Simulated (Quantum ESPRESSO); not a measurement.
**CeC under changes of volume**

One of the cells (17.496 Å³/atom); the others are scaled copies at fixed shape and fractional positions:

```xyz
2
Lattice="0.0000 2.5961 2.5961 2.5961 0.0000 2.5961 2.5961 2.5961 0.0000" Properties=species:S:1:pos:R:3 pbc="T T T"
Ce    0.0000    0.0000    0.0000
C     2.5961    2.5961    2.5961
```

The cell comes from a database or a generator and needn't be the stable form of this composition.

| Quantity | Value |
| --- | --- |
| Program | Quantum ESPRESSO 7.5 |
| Functional | PBE |
| Potentials or basis | SSSP 1.3 efficiency PBE |
| Cutoff | 748 eV |
| Density cutoff | 5987 eV |
| k mesh | 9 × 9 × 9 |
| Occupations | fermi-dirac, width 0.05 eV |
| Spin | collinear spin, ferromagnetic start |
| Starting moments | [1.0, 0.0] μB |

| volume (Å³/atom) | energy over the lowest point (meV/atom) | pressure (GPa) |
| --- | --- | --- |
| 16.447 | 26.09 | 8.3 |
| 16.797 | 11.48 | 5.2 |
| 17.146 | 3.00 | 2.6 |
| 17.496 | 0.00 | 0.2 |
| 17.846 | 1.96 | -2.0 |
| 18.196 | ? | ? |

**Question.** What does the run at 18.196 Å³/atom give?

**Answer.** Energy over the lowest point 8.34 meV/atom; pressure -3.9 GPa.

Worked out: A Birch-Murnaghan fit of order 3 (a polynomial in V^(-2/3)) to the other rows has its minimum at 17.53 Å³/atom with B0 = V·E''(V) = 113 GPa and B' = 4.2. It gives 8.39 meV/atom at 18.196 Å³/atom, against the run's 8.34, and -dE/dV = -3.9 GPa, against -3.9.

Energies are extrapolated to zero smearing.

Caveats: the magnetic or orbital state may not be the lowest; without U or exact exchange the f levels are misplaced, which can close gaps and shift moments and volumes.

Time and hardware: 6 timed runs behind this (PBE single point; inputs of 2 atoms) needed 2 to 2.6 min of wall time each (median 2.2 min), on one thread of Intel Xeon Platinum 8488C (Sapphire Rapids). Launch command: `OMP_NUM_THREADS=1 pw.x -in pw.in > pw.out`. The hosts were shared with other jobs, which can slow a run.
